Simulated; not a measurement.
# Nb3B4: a trial structure relaxed, part 3 of 3

Aim: relax Nb3B4 from this start, structure reported for this formula (Immm, No. 71), and see where it ends.

DFT PBE, scalar-relativistic, plane waves, PAW.

## (4) Relaxing cell and atoms

The input, input.yaml:

```yaml
crystal:
  lattice:
    - [-1.5747550368, 1.6552600428, 7.0586554458]
    - [1.5747550368, -1.6552600428, 7.0586554458]
    - [1.5747550368, 1.6552600428, -7.0586554458]
  atoms:
    - { symbol: Nb, position: [0.815008489, 0.815008489, 0.0] }
    - { symbol: Nb, position: [0.184991511, 0.184991511, 0.0] }
    - { symbol: Nb, position: [0.0, 0.5, 0.5] }
    - { symbol: B, position: [0.5641931612, 0.0641931612, 0.5] }
    - { symbol: B, position: [0.4358068388, 0.9358068388, 0.5] }
    - { symbol: B, position: [0.6323978607, 0.6323978607, 0.0] }
    - { symbol: B, position: [0.3676021393, 0.3676021393, 0.0] }
basis:
  ecutwfc: 420
kpoints:
  mp_grid: { grid: [16, 16, 16] }
hamiltonian:
  xc: pbe
scf:
  occupations: { method: gaussian, width: 0.1 }
output:
  forces: true
  stress: true
  eigenvalues: true
relax:
  adjacent_minimum: "off"
  f_tol: 0.01
  max_steps: 80
  cell: { stress_tol: 0.05 }
```

The run is started by

```
$ dft run input.yaml --threads 1 --pin off --max-ram 2560MiB --backend cpu --events-out ev --progress --plain --runs-dir out
```

The log of the run:

```text
Warning: RAYON_NUM_THREADS=1 ignored (pool sized by the plan → 1); use --threads N
basis.fft_grid_basis auto: the FFT boxes are laid along the combinations [[1, 0, 1], [0, 1, 1], [0, 0, 1]] of the cell's own vectors, 3.311, 3.150 and 7.419 Å long. The dense box has 24×24×50 points. Along the cell's own vectors, as sized, it would have 50×50×50, 4.34 times as many. Of the 8 symmetry operations that the crystal satisfies within crystal.symmetry.tolerance (time reversal apart; of a slab, those that keep its plane) the dense box along the cell's own vectors carries 8, and the one as laid loses 6 of those. basis.fft_grid_basis: typed keeps the cell's own vectors: state it where this run's energies or levels are differenced outside the engine with another run's, or held beside a run that keeps those vectors.
Engine: dft, aarch64-unknown-linux-gnu
Pseudopotentials: kind: paw
Pseudopotential: Nb, paw, valence charge 13, recommended cutoff 420 eV (normal), Nb.paw
Pseudopotential: B, paw, valence charge 3, recommended cutoff 420 eV (normal), B.paw
Functional definition: PBE
  parameter kappa = 0.804
  parameter beta = 0.06672455060314922
  exchange = pbe_x(kappa = kappa, mu = beta*pi^2/3)
  correlation = pbe_c(beta = beta)
Crystal: 7 atoms, lattice volume = 73.597 Å³
Basis set: ecut = 420 eV, 1467 PW (Γ), FFT grids on a1+a3, a2+a3, a3, exchange–correlation on 48×48×100 points (8 copies of the dense FFT grid, shifted against one another)
Bands: 33, of which v1, the nominal top of the filled ones, is band 26 counted from 1 (25 counted from 0)
Symmetry: 8 space group operations
Space group: Immm (ITA 71), of the structure as read, at distance tolerance 4.2e-5 Å
k-points: 621 of 4096
Non-local potential: Nb, projectors of the file, l = 0: 3, l = 1: 2, l = 2: 2, l = 3: 1
Non-local potential: B, projectors of the file, l = 0: 2, l = 1: 2, l = 2: 1
PAW form: soft (Blöchl's): semilocal exchange-correlation on the pseudo side does not see the compensation charge
PAW one-centre angular grid: Nb, 590 points (default); XC on 64 Gauss nodes
PAW one-centre angular grid: B, 110 points (default); XC on 64 Gauss nodes
Initial density: superposition of atomic densities (neutral atoms: chi_scale 0, normalization atom), corrected by the library's trained network
Initial wavefunctions: pseudopotential atomic-orbital guess
Functional: x = pbe(κ = 0.804, μ = 0.2195149727645171), c = pbe(β = 0.06672455060314922)
SCF iter   1: F=—  HF=-14286.085552 eV  |F-HF|=—  |Δ(HF+E_count)|=         —  Δρ=2.83e-3  dr2=4.46e-3  ethr=1.77e-3  ⟨swp⟩=5.4  Hψ=85167  notcnv=0
preconditioner: auto → Kerker (q_TF=auto, 2.567 Å⁻¹)  [metal: Δε(μ)=0.000 eV  Ē_g=7.258 eV  σ=0.100 eV  W_gap=0.00  n_scr=20 (ndim 8)  ℏωp=22.5 eV  f_vac=0.000  D(μ)=2.10/eV (n_scr^D=12)]
SCF iter   2: F=—  HF=-14286.084353 eV  |F-HF|=—  |Δ(HF+E_count)|=   1.20e-3  Δρ=1.59e-3  dr2=1.48e-3  ethr=8.74e-6  ⟨swp⟩=1.1  Hψ=25768  notcnv=0
SCF iter   3: F=—  HF=-14286.084097 eV  |F-HF|=—  |Δ(HF+E_count)|=   2.56e-4  Δρ=1.99e-4  dr2=4.36e-5  ethr=2.89e-6  ⟨swp⟩=2.1  Hψ=28414  notcnv=0
SCF iter   4: F=—  HF=-14286.084085 eV  |F-HF|=—  |Δ(HF+E_count)|=   1.13e-5  Δρ=4.13e-5  dr2=1.45e-6  ethr=8.54e-8  ⟨swp⟩=2.2  Hψ=27758  notcnv=0
iter 5 did not close the SCF: its close was put off for the readings that it lacked (scf_convergence_deferred on its scf_iter line)
SCF iter   5: F=-14286.084085 eV  HF=-14286.084085 eV  |F-HF|=4.46e-8  |Δ(HF+E_count)|=   1.49e-7  Δρ=9.76e-6  dr2=8.74e-8  ethr=2.85e-9  ⟨swp⟩=2.3  Hψ=29164  notcnv=0
SCF iter   6: F=-14286.084085 eV  HF=-14286.084085 eV  |F-HF|=1.94e-9  |Δ(HF+E_count)|=   1.03e-8  Δρ=1.39e-6  dr2=2.81e-9  ethr=1.71e-10  ⟨swp⟩=5.9  Hψ=80482  notcnv=0
SCF 1 converged in 6 iterations: F = -14286.084085 eV  dr2 = 2.81e-9
relax step   1: F+E_penalty+E_count = -14286.08408512 eV  Δ(F+E_penalty+E_count) = +0.000e0 eV  max|allowed force component| = 3.406e-2 eV/Å  Δτ_max = 0.0000 Å  P = -0.076 GPa  Ω = 73.597 Å³  (6 SCF iters, dr2 threshold 1.00e-7 eV, accepted)
Crystal: 7 atoms, lattice volume = 73.622 Å³
Basis set: ecut = 420 eV, 1471 PW (Γ), FFT grids on a1+a3, a2+a3, a3, exchange–correlation on 48×48×100 points (8 copies of the dense FFT grid, shifted against one another)
Initial density: handed on by an earlier stage of this run
Initial wavefunctions: those handed on with the density
iter 1 solved again at ethr=1.36e-6 eV; its pass at ethr=3.10e-3 eV (dr2=6.92e-4 eV) is discarded
SCF iter   1: F=—  HF=-14286.084181 eV  |F-HF|=—  |Δ(HF+E_count)|=         —  Δρ=4.48e-4  dr2=6.83e-4  ethr=1.36e-6  ⟨swp⟩=2.5  Hψ=97349  notcnv=0
preconditioner: auto → Kerker (q_TF=auto, 2.566 Å⁻¹)  [metal: Δε(μ)=0.002 eV  Ē_g=7.262 eV  σ=0.100 eV  W_gap=0.01  n_scr=20 (ndim 8)  ℏωp=22.5 eV  f_vac=0.000  D(μ)=2.10/eV (n_scr^D=12)]
SCF iter   2: F=—  HF=-14286.084135 eV  |F-HF|=—  |Δ(HF+E_count)|=   4.60e-5  Δρ=2.60e-4  dr2=2.57e-4  ethr=1.34e-6  ⟨swp⟩=1.0  Hψ=20493  notcnv=0
SCF iter   3: F=—  HF=-14286.084104 eV  |F-HF|=—  |Δ(HF+E_count)|=   3.15e-5  Δρ=3.27e-5  dr2=4.47e-6  ethr=5.03e-7  ⟨swp⟩=1.4  Hψ=21064  notcnv=0
SCF iter   4: F=—  HF=-14286.084098 eV  |F-HF|=—  |Δ(HF+E_count)|=   5.45e-6  Δρ=1.06e-5  dr2=3.47e-7  ethr=8.77e-9  ⟨swp⟩=1.7  Hψ=23083  notcnv=0
iter 5 did not close the SCF: its close was put off for the readings that it lacked (scf_convergence_deferred on its scf_iter line)
SCF iter   5: F=-14286.084098 eV  HF=-14286.084098 eV  |F-HF|=5.67e-8  |Δ(HF+E_count)|=   6.23e-8  Δρ=4.74e-6  dr2=6.39e-8  ethr=6.80e-10  ⟨swp⟩=2.0  Hψ=27909  notcnv=0
SCF iter   6: F=-14286.084098 eV  HF=-14286.084098 eV  |F-HF|=1.48e-9  |Δ(HF+E_count)|=   9.10e-9  Δρ=1.00e-6  dr2=1.84e-9  ethr=1.25e-10  ⟨swp⟩=2.8  Hψ=68796  notcnv=0
SCF 2 converged in 6 iterations: F = -14286.084098 eV  dr2 = 1.84e-9
relax step   2: F+E_penalty+E_count = -14286.08409816 eV  Δ(F+E_penalty+E_count) = -1.304e-5 eV  max|allowed force component| = 3.674e-2 eV/Å  Δτ_max = 0.0030 Å  P = -0.133 GPa  Ω = 73.622 Å³  energy of the carried Pulay correction = -2.331e-5 eV  (6 SCF iters, dr2 threshold 7.25e-8 eV, accepted)
Crystal: 7 atoms, lattice volume = 73.559 Å³
Basis set: ecut = 420 eV, 1463 PW (Γ), FFT grids on a1+a3, a2+a3, a3, exchange–correlation on 48×48×100 points (8 copies of the dense FFT grid, shifted against one another)
iter 1 solved again at ethr=7.61e-7 eV; its pass at ethr=3.10e-3 eV (dr2=3.88e-4 eV) is discarded
SCF iter   1: F=—  HF=-14286.084293 eV  |F-HF|=—  |Δ(HF+E_count)|=         —  Δρ=4.56e-4  dr2=3.89e-4  ethr=7.61e-7  ⟨swp⟩=2.4  Hψ=97254  notcnv=0
preconditioner: auto → Kerker (q_TF=auto, 2.567 Å⁻¹)  [metal: Δε(μ)=0.003 eV  Ē_g=7.265 eV  σ=0.100 eV  W_gap=0.01  n_scr=20 (ndim 8)  ℏωp=22.5 eV  f_vac=0.000  D(μ)=2.10/eV (n_scr^D=12)]
SCF iter   2: F=—  HF=-14286.084254 eV  |F-HF|=—  |Δ(HF+E_count)|=   3.91e-5  Δρ=2.59e-4  dr2=1.40e-4  ethr=7.61e-7  ⟨swp⟩=1.0  Hψ=20493  notcnv=0
SCF iter   3: F=—  HF=-14286.084227 eV  |F-HF|=—  |Δ(HF+E_count)|=   2.70e-5  Δρ=2.89e-5  dr2=3.16e-6  ethr=2.75e-7  ⟨swp⟩=1.6  Hψ=22006  notcnv=0
SCF iter   4: F=—  HF=-14286.084226 eV  |F-HF|=—  |Δ(HF+E_count)|=   1.06e-6  Δρ=1.01e-5  dr2=2.96e-7  ethr=6.19e-9  ⟨swp⟩=1.6  Hψ=21822  notcnv=0
iter 5 did not close the SCF: its close was put off for the readings that it lacked (scf_convergence_deferred on its scf_iter line)
SCF iter   5: F=-14286.084226 eV  HF=-14286.084226 eV  |F-HF|=1.63e-8  |Δ(HF+E_count)|=   5.20e-8  Δρ=4.42e-6  dr2=2.18e-8  ethr=5.81e-10  ⟨swp⟩=2.0  Hψ=27849  notcnv=0
SCF iter   6: F=-14286.084226 eV  HF=-14286.084226 eV  |F-HF|=2.55e-10  |Δ(HF+E_count)|=   5.97e-9  Δρ=6.31e-7  dr2=4.16e-10  ethr=4.27e-11  ⟨swp⟩=2.2  Hψ=65222  notcnv=0
SCF 3 converged in 6 iterations: F = -14286.084226 eV  dr2 = 4.16e-10
relax step   3: F+E_penalty+E_count = -14286.08422596 eV  Δ(F+E_penalty+E_count) = -1.278e-4 eV  max|allowed force component| = 1.511e-2 eV/Å  Δτ_max = 0.0024 Å  P = +0.092 GPa  Ω = 73.559 Å³  energy of the carried Pulay correction = +3.636e-5 eV  (6 SCF iters, dr2 threshold 1.45e-7 eV, accepted)
Crystal: 7 atoms, lattice volume = 73.582 Å³
iter 1 solved again at ethr=6.22e-8 eV; its pass at ethr=3.10e-3 eV (dr2=3.17e-5 eV) is discarded
SCF iter   1: F=—  HF=-14286.084297 eV  |F-HF|=—  |Δ(HF+E_count)|=         —  Δρ=1.96e-4  dr2=3.29e-5  ethr=6.22e-8  ⟨swp⟩=2.4  Hψ=98000  notcnv=0
preconditioner: auto → Kerker (q_TF=auto, 2.567 Å⁻¹)  [metal: Δε(μ)=0.006 eV  Ē_g=7.262 eV  σ=0.100 eV  W_gap=0.03  n_scr=20 (ndim 8)  ℏωp=22.5 eV  f_vac=0.000  D(μ)=2.10/eV (n_scr^D=12)]
SCF iter   2: F=—  HF=-14286.084287 eV  |F-HF|=—  |Δ(HF+E_count)|=   9.93e-6  Δρ=1.09e-4  dr2=1.01e-5  ethr=6.22e-8  ⟨swp⟩=1.2  Hψ=20605  notcnv=0
iter 3 did not close the SCF: its close was put off for the readings that it lacked (scf_convergence_deferred on its scf_iter line)
SCF iter   3: F=-14286.084284 eV  HF=-14286.084284 eV  |F-HF|=1.90e-7  |Δ(HF+E_count)|=   3.36e-6  Δρ=1.50e-5  dr2=2.69e-7  ethr=1.97e-8  ⟨swp⟩=2.0  Hψ=26359  notcnv=0
iter 4 did not close the SCF: its close was put off for the readings that it lacked (scf_convergence_deferred on its scf_iter line)
SCF iter   4: F=-14286.084284 eV  HF=-14286.084284 eV  |F-HF|=4.50e-9  |Δ(HF+E_count)|=   9.42e-8  Δρ=3.29e-6  dr2=8.74e-9  ethr=5.27e-10  ⟨swp⟩=2.0  Hψ=26487  notcnv=0
iter 5 did not close the SCF: its close was put off for the readings that it lacked (scf_convergence_deferred on its scf_iter line)
SCF iter   5: F=-14286.084284 eV  HF=-14286.084284 eV  |F-HF|=3.75e-10  |Δ(HF+E_count)|=  8.84e-10  Δρ=6.32e-7  dr2=5.11e-10  ethr=1.71e-11  ⟨swp⟩=2.2  Hψ=27670  notcnv=0
SCF iter   6: F=-14286.084284 eV  HF=-14286.084284 eV  |F-HF|=3.82e-11  |Δ(HF+E_count)|=  1.16e-10  Δρ=1.22e-7  dr2=3.88e-11  ethr=1.00e-12  ⟨swp⟩=1.5  Hψ=56961  notcnv=0
SCF 4 converged in 6 iterations: F = -14286.084284 eV  dr2 = 3.88e-11
relax step   4: F+E_penalty+E_count = -14286.08428395 eV  Δ(F+E_penalty+E_count) = -5.798e-5 eV  max|allowed force component| = 2.249e-3 eV/Å  Δτ_max = 0.0008 Å  P = -0.000 GPa  Ω = 73.582 Å³  energy of the carried Pulay correction = +1.445e-5 eV  (6 SCF iters, dr2 threshold 3.04e-7 eV, accepted)
Initial wavefunctions: pseudopotential atomic-orbital guess (no wavefunctions were taken with the density)
iter 1 solved again at ethr=1.09e-8 eV; its pass at ethr=3.10e-3 eV (dr2=5.55e-6 eV) is discarded
SCF iter   1: F=—  HF=-14286.084270 eV  |F-HF|=—  |Δ(HF+E_count)|=         —  Δρ=5.11e-6  dr2=6.44e-10  ethr=1.09e-8  ⟨swp⟩=3.3  Hψ=142107  notcnv=0
preconditioner: auto → Kerker (q_TF=auto, 2.567 Å⁻¹)  [metal: Δε(μ)=0.006 eV  Ē_g=7.263 eV  σ=0.100 eV  W_gap=0.04  n_scr=20 (ndim 8)  ℏωp=22.5 eV  f_vac=0.000  D(μ)=2.10/eV (n_scr^D=12)]
SCF iter   2: F=—  HF=-14286.084267 eV  |F-HF|=—  |Δ(HF+E_count)|=   3.23e-6  Δρ=2.62e-6  dr2=1.81e-10  ethr=1.26e-12  ⟨swp⟩=2.9  Hψ=40587  notcnv=0
iter 3 did not close the SCF: its close was put off for the readings that it lacked (scf_convergence_deferred on its scf_iter line)
SCF iter   3: F=-14286.084267 eV  HF=-14286.084267 eV  |F-HF|=2.18e-11  |Δ(HF+E_count)|=   7.68e-9  Δρ=1.94e-7  dr2=6.73e-12  ethr=1.00e-12  ⟨swp⟩=1.0  Hψ=20493  notcnv=0
iter 4 did not close the SCF: its close was put off for the readings that it lacked (scf_convergence_deferred on its scf_iter line)
SCF iter   4: F=-14286.084267 eV  HF=-14286.084267 eV  |F-HF|=0.00e0  |Δ(HF+E_count)|=  2.91e-11  Δρ=5.70e-8  dr2=1.57e-12  ethr=1.00e-12  ⟨swp⟩=1.0  Hψ=20493  notcnv=0
iter 5 did not close the SCF: its close was put off for the readings that it lacked (scf_convergence_deferred on its scf_iter line)
SCF iter   5: F=-14286.084267 eV  HF=-14286.084267 eV  |F-HF|=3.64e-12  |Δ(HF+E_count)|=    0.00e0  Δρ=4.89e-9  dr2=3.62e-14  ethr=1.00e-12  ⟨swp⟩=1.0  Hψ=20493  notcnv=0
iter 6 did not close the SCF: its close was put off for the readings that it lacked (scf_convergence_deferred on its scf_iter line)
SCF iter   6: F=-14286.084267 eV  HF=-14286.084267 eV  |F-HF|=1.82e-12  |Δ(HF+E_count)|=  1.82e-12  Δρ=2.19e-9  dr2=3.24e-15  ethr=1.00e-12  ⟨swp⟩=1.0  Hψ=20493  notcnv=0
SCF iter   7: F=-14286.084267 eV  HF=-14286.084267 eV  |F-HF|=3.64e-12  |Δ(HF+E_count)|=  5.46e-12  Δρ=1.12e-9  dr2=2.78e-16  ethr=1.00e-12  ⟨swp⟩=1.3  Hψ=46248  notcnv=0
SCF 5 converged in 7 iterations: F = -14286.084267 eV  dr2 = 2.78e-16
relax step   5: F+E_penalty+E_count = -14286.08426652 eV  Δ(F+E_penalty+E_count) = +1.743e-5 eV  max|allowed force component| = 2.247e-3 eV/Å  Δτ_max = 0.0000 Å  P = -0.001 GPa  Ω = 73.582 Å³  stress off target by 2.32e-2 GPa  SCF on the basis re-selected at this cell (its energy is not comparable with the rows above)  (7 SCF iters)
basis re-selected at this cell: Δ(F+E_penalty+E_count) = +1.743e-5 eV, ΔP = -0.000 GPa vs the last step (what re-selecting the basis moved, of the pressure what is left beyond the Pulay correction that the steps carried, after the strain that the cell walked since its last selection, with what the two solves' SCF thresholds leave and, on support functions, any second-order correction that the steps lacked; it is no measure of the basis error at this ecutwfc). This SCF's stress stands 2.32e-2 GPa from its target on what of the cell is left free (relax.cell.stress_tol is 5.00e-2 GPa) and its largest allowed force component is 2.25e-3 eV/Å (relax.f_tol is 1.00e-2 eV/Å): within both
SCF converged after 7 iterations
Free energy (F): -14286.084267 eV
Harris-Foulkes:  -14286.084267 eV  (|F-HF|=3.64e-12)
Internal energy: -14286.073771 eV  (E = F + TS)
E sigma→0 (E₀):  -14286.079019 eV
Entropy (-TS):   -0.010495 eV (-1.499 meV/atom)
Fermi energy:    18.028930 eV
--- Per-component energies (eV) ---
  E_band       = -110.042026
  E_kinetic    = 1385.071531
  E_local      = -2115.664882  (includes V_loc(G=0)·N_el)
  E_nonlocal   = 398.969756
  E_hartree    = 675.973225
  E_xc         = -660.621950
  E_vxc        = -798.917923  (∫ρ·V_xc dr)
  E_paw        = -9533.247809  (= ΣΔE_a)
  E_vpaw       = -331.446972  (= ΣTr[D̂ρ^β])
  E_aug_tail   = 0.000013  (compensation charges beyond the density's cutoff)
  E_ewald      = -4436.553656
  E_smearing   = -0.010495  (= −TS)
  E_closure    = -0.000000  (closes the sum)
  Σ components = -14286.084267   (vs F -14286.084267, Δ=0.00e0)
--- Forces (eV/Å), atoms counted from 1 ---
  atom   1  Nb     0.00000000     0.00000000     0.00224660
  atom   2  Nb     0.00000000     0.00000000    -0.00224660
  atom   3  Nb     0.00000000     0.00000000    -0.00000000
  atom   4  B      0.00000000     0.00000000    -0.00048372
  atom   5  B      0.00000000     0.00000000     0.00048372
  atom   6  B      0.00000000     0.00000000    -0.00195333
  atom   7  B      0.00000000     0.00000000     0.00195333
  max |Σ_I F_I| component: 4.34e-19 eV/Å
--- Stress (GPa, compression-positive) ---
       -0.011162       0.000000       0.000000
        0.000000       0.023231       0.000000
        0.000000       0.000000      -0.013723
  P = ⅓ Tr σ = -0.0006 GPa (-0.006 kbar)
--- Band table (eV; the first three rows and the last of 621) ---
  k-point 0: bands = ["-37.4983", "-37.0149", "-36.8578", "-13.7147", "-13.6119", "-13.4313", "-13.3684", "-13.1709", "-12.9857", "-12.8115", "-12.7929", "-12.6669", "5.0038", "7.5285", "9.3039", "12.6209", "13.8855", "13.9162", "14.3906", "14.4255", "14.4446", "14.7574", "15.1924", "15.7913", "18.2927", "18.6078", "18.8433", "19.3294", "20.0377", "20.5991", "20.7091", "20.7665", "20.9948"]
  k-point 1: bands = ["-37.4959", "-37.0099", "-36.8586", "-13.7137", "-13.6226", "-13.4674", "-13.3453", "-13.1817", "-12.9986", "-12.8231", "-12.7846", "-12.6852", "5.1189", "7.5628", "9.4362", "12.6369", "13.4564", "13.9313", "14.1392", "14.1423", "14.6896", "15.0077", "15.2336", "16.0827", "17.9678", "18.3753", "18.6664", "19.1486", "19.9405", "20.2078", "20.7779", "20.8641", "21.0280"]
  k-point 2: bands = ["-37.4892", "-36.9955", "-36.8611", "-13.7093", "-13.6523", "-13.5341", "-13.3170", "-13.2109", "-13.0299", "-12.8575", "-12.7690", "-12.7331", "5.4460", "7.6642", "9.8008", "12.6791", "12.7822", "13.4671", "13.6955", "14.1516", "15.0166", "15.2311", "15.4173", "16.0471", "17.1462", "18.4010", "18.6057", "18.9447", "19.7771", "19.8158", "20.6927", "20.8468", "21.1788"]
  k-point 620: bands = ["-37.4976", "-37.0181", "-36.8553", "-13.7959", "-13.6145", "-13.4361", "-13.1707", "-13.1645", "-12.9723", "-12.9112", "-12.8154", "-12.6755", "5.2258", "6.9195", "9.7555", "13.0643", "13.8845", "14.0471", "14.1339", "14.2923", "14.4389", "14.5708", "14.6710", "16.4979", "18.6494", "18.9037", "18.9129", "18.9992", "19.0644", "20.3244", "20.4376", "20.5152", "20.7399"]
--- Relaxed structure (4 steps of the walk, 4 accepted, 1 SCFs on fresh bases) ---
  F+E_penalty+E_count = -14286.08426652 eV   max|allowed force component| = 2.247e-3 eV/Å   (the final SCF, on the basis selected at the relaxed cell)
  cell:  # Å, volume = 73.5818 Å³
    - [-1.5742377327689037, 1.6546328916451098, 7.062178117992465]
    - [1.5742377327689037, -1.6546328916451098, 7.062178117992465]
    - [1.5742377327689037, 1.6546328916451098, -7.062178117992465]
  atoms:
    - { symbol: Nb, position: [0.8150622535723835, 0.8150622535723835, -5.459834283124115e-37] }
    - { symbol: Nb, position: [0.18493774642761643, 0.18493774642761643, -5.459834283124115e-37] }
    - { symbol: Nb, position: [-1.316562559230277e-20, 0.5, 0.5] }
    - { symbol: B, position: [0.5642647950834998, 0.06426479508349982, 0.49999999999999994] }
    - { symbol: B, position: [0.43573520491650014, 0.9357352049165002, 0.5] }
    - { symbol: B, position: [0.632176300052959, 0.632176300052959, -5.459834283124115e-37] }
    - { symbol: B, position: [0.3678236999470412, 0.3678236999470412, 3.275900569874469e-36] }
```

It took 7.2 min on 1 thread of Arm Neoverse V1, shared host; peak memory 1.2 GiB.

Relaxation path:

| step | E - E(step 1) (eV/cell) | largest force component (eV/Å) | pressure (GPa) | volume (Å³) |
| --- | --- | --- | --- | --- |
| 1 | 0.0000 | 0.0341 | -0.08 | 73.60 |
| 2 | 0.0000 | 0.0367 | -0.13 | 73.62 |
| 3 | -0.0001 | 0.0151 | 0.09 | 73.56 |
| 4 | -0.0002 | 0.0022 | 0.00 | 73.58 |
| 5 | -0.0002 | 0.0022 | 0.00 | 73.58 |

Step 1 is the start. Step 5 repeats the geometry before it on a plane-wave basis chosen anew for that cell, so its energy need not be comparable with the rows above.

Lengths and angles in the start's conventional setting:

|  | before | after | change |
| --- | --- | --- | --- |
| a (Å) | 3.150 | 3.148 | 0.0 % |
| b (Å) | 3.311 | 3.309 | 0.0 % |
| c (Å) | 14.117 | 14.124 | 0.0 % |
| volume (Å³/atom) | 10.51 | 10.51 | 0.0 % |
| shortest distance (Å) | 1.812 | 1.815 | +0.2 % |
| space group (0.01 Å) | Immm | Immm | same |

Forces and stress were held to the start's 8 operations: a distortion of lower symmetry was not tested.

## (5) Results

The summary covers parts 1 to 3. Changes of volume or cell count from the first structure of part 1.

Formation energies count from the elements, computed with the same settings in runs not shown here.

```
                          quantity                                                                       value
               cell (conventional)  a = 3.148 Å, b = 3.309 Å, c = 14.124 Å, α = 90.00°, β = 90.00°, γ = 90.00°
                       space group                                                               Immm (No. 71)
                            volume                                                               10.51 Å³/atom
                   gap on the mesh                                                                none (metal)
formation energy from the elements                                                              -0.795 eV/atom
```

The space group stayed Immm, and from the first guess the volume went from 10.98 to 10.51 Å³/atom. With -0.80 eV/atom it lies under the elements, which doesn't yet make it stable against other compounds of them.
